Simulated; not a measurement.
**Molecular dynamics of Mg6Re2H13, charge -1**

Input:

```yaml
accuracy: low
crystal:
  lattice:
    - [4.824358, 0.0, 0.0]
    - [-2.412179, 4.178016, 0.0]
    - [0.0, 0.0, 10.546542]
  atoms:
    - { symbol: Mg, position: [0.71303928, 0.37002971, 0.92264555] }
    - { symbol: Mg, position: [0.35534339, 0.65774385, 0.06023433] }
    - { symbol: Mg, position: [0.38954648, 0.68157052, 0.43329132] }
    - { symbol: Mg, position: [0.70084924, 0.34016358, 0.57379095] }
    - { symbol: Mg, position: [0.02897317, -0.05512721, 0.74773402] }
    - { symbol: Mg, position: [-0.00764758, 0.0661258, 0.25395241] }
    - { symbol: Re, position: [-0.04846873, 0.00459849, 0.00326096] }
    - { symbol: Re, position: [0.02408245, -0.01314954, 0.49803614] }
    - { symbol: H, position: [0.87927868, 0.65672301, 0.3907412] }
    - { symbol: H, position: [0.38378501, 0.16074366, 0.39468597] }
    - { symbol: H, position: [0.86666304, 0.16496331, 0.41502972] }
    - { symbol: H, position: [0.08777668, 0.29316364, 0.59967294] }
    - { symbol: H, position: [0.70110645, 0.86449945, 0.58991793] }
    - { symbol: H, position: [0.31337766, 0.91735233, 0.56839266] }
    - { symbol: H, position: [0.06627131, 0.28459161, 0.88097956] }
    - { symbol: H, position: [0.60838659, 0.90055987, 0.90324879] }
    - { symbol: H, position: [0.7735066, 0.67485351, 0.09693492] }
    - { symbol: H, position: [0.28420422, 0.11282561, 0.08299709] }
    - { symbol: H, position: [0.84910389, 0.2223154, 0.11305204] }
    - { symbol: H, position: [0.80259117, 0.44145193, 0.75975715] }
    - { symbol: H, position: [0.37732017, 0.59545452, 0.26420268] }
total_charge: -1
basis:
  ecutwfc: 420.0
kpoints:
  mp_grid: { grid: [2, 2, 1] }
hamiltonian:
  xc: pbesol
scf:
  occupations: { method: fermi_dirac, width: 0.05 }
  lower_state_search: "off"
md:
  timestep: 0.5
  n_steps: 400
  ensemble: nvt_langevin
  temperature: 1440.0
  initial_velocities: maxwell_boltzmann
  seed: 246369
  friction: 0.02
```

Run as:

```bash
$ dft run input.yaml --threads 1 --pin off --max-ram 3072MiB --backend cpu --events-out ev --progress --plain --runs-dir out
```

It goes on from the last frame of an earlier run, with new velocities.

Output, in part (step lines):

```
md step     0: t =     0.00 fs  T =  1371.4 K  F+E_penalty+E_count = -33145.67559443 eV  E_kin = 3.722688 eV  (11 SCF iters)
md step     1: t =     0.50 fs  T =  1344.7 K  F+E_penalty+E_count = -33145.74619912 eV  E_kin = 3.650220 eV  (8 SCF iters)
md step     2: t =     1.00 fs  T =  1363.9 K  F+E_penalty+E_count = -33145.77494419 eV  E_kin = 3.702376 eV  (8 SCF iters)
md step     3: t =     1.50 fs  T =  1411.6 K  F+E_penalty+E_count = -33145.75983406 eV  E_kin = 3.831778 eV  (8 SCF iters)
md step     4: t =     2.00 fs  T =  1428.3 K  F+E_penalty+E_count = -33145.70201151 eV  E_kin = 3.877034 eV  (8 SCF iters)
md step     5: t =     2.50 fs  T =  1404.6 K  F+E_penalty+E_count = -33145.60136452 eV  E_kin = 3.812710 eV  (6 SCF iters)
md step     6: t =     3.00 fs  T =  1341.1 K  F+E_penalty+E_count = -33145.46994928 eV  E_kin = 3.640275 eV  (5 SCF iters)
md step     7: t =     3.50 fs  T =  1327.6 K  F+E_penalty+E_count = -33145.31992177 eV  E_kin = 3.603626 eV  (5 SCF iters)
[... lines left out ...]
md step   400: t =   200.00 fs  T =  1103.9 K  F+E_penalty+E_count = -33144.29917432 eV  E_kin = 2.996489 eV  (8 SCF iters)
```

The steps, from the saved trajectory:

```tsv
time (fs)	T (K)	potential energy less start (eV)
0.0	1371	0.000
6.5	930	1.080
13.0	1294	0.264
19.5	1301	0.644
26.0	1065	1.680
32.5	1562	0.529
39.0	1206	1.110
45.5	1239	1.020
52.0	1270	1.160
58.5	1483	1.304
65.0	1364	1.862
71.5	1226	2.276
78.0	1059	2.174
84.5	1069	2.015
91.0	1729	0.851
97.5	1653	1.507
104.0	1565	1.447
110.5	1498	1.780
117.0	1932	1.357
123.5	1713	1.841
130.0	1559	1.093
136.5	1533	0.850
143.0	1045	1.938
149.5	1406	0.976
156.0	1218	1.453
162.5	1113	1.493
169.0	1428	0.387
175.5	1305	1.060
182.0	1404	0.943
188.5	1412	0.881
195.0	868	1.605
```

The run went to its last step. A run of 0.2 ps of so small a system gives no equilibrium averages. Limits of this set-up: coarse k mesh, low accuracy level, charged cell in a uniform background, uncorrected.

Mean squared displacements from the first frame to the last, about the centre of mass: Mg 0.25 Å², Re 0.02 Å², H 0.37 Å².

Last frame:

```xyz
21
Lattice="4.8244 0.0000 0.0000 -2.4122 4.1780 0.0000 0.0000 0.0000 10.5465" Properties=species:S:1:pos:R:3
Mg 2.039 1.572 9.364
Mg -0.205 3.112 0.521
Mg -0.160 2.978 4.434
Mg 2.121 1.453 5.544
Mg -0.124 -0.553 7.702
Mg 0.321 -0.162 2.116
Re -0.249 0.131 -0.238
Re -0.091 -0.020 5.106
H 2.437 2.686 3.823
H 0.731 1.052 4.073
H 3.620 0.817 4.179
H 0.014 1.281 6.427
H 1.010 3.287 6.077
H -1.140 3.623 6.078
H -0.199 1.848 9.372
H 0.909 3.576 9.261
H 2.000 2.776 0.489
H 1.242 1.024 0.377
H 3.549 0.062 1.221
H 2.656 1.732 7.242
H -0.738 2.916 2.658
```

Run time: 14 min on 1 thread of Arm Neoverse V2 (shared host), peak memory 0.55 GiB.
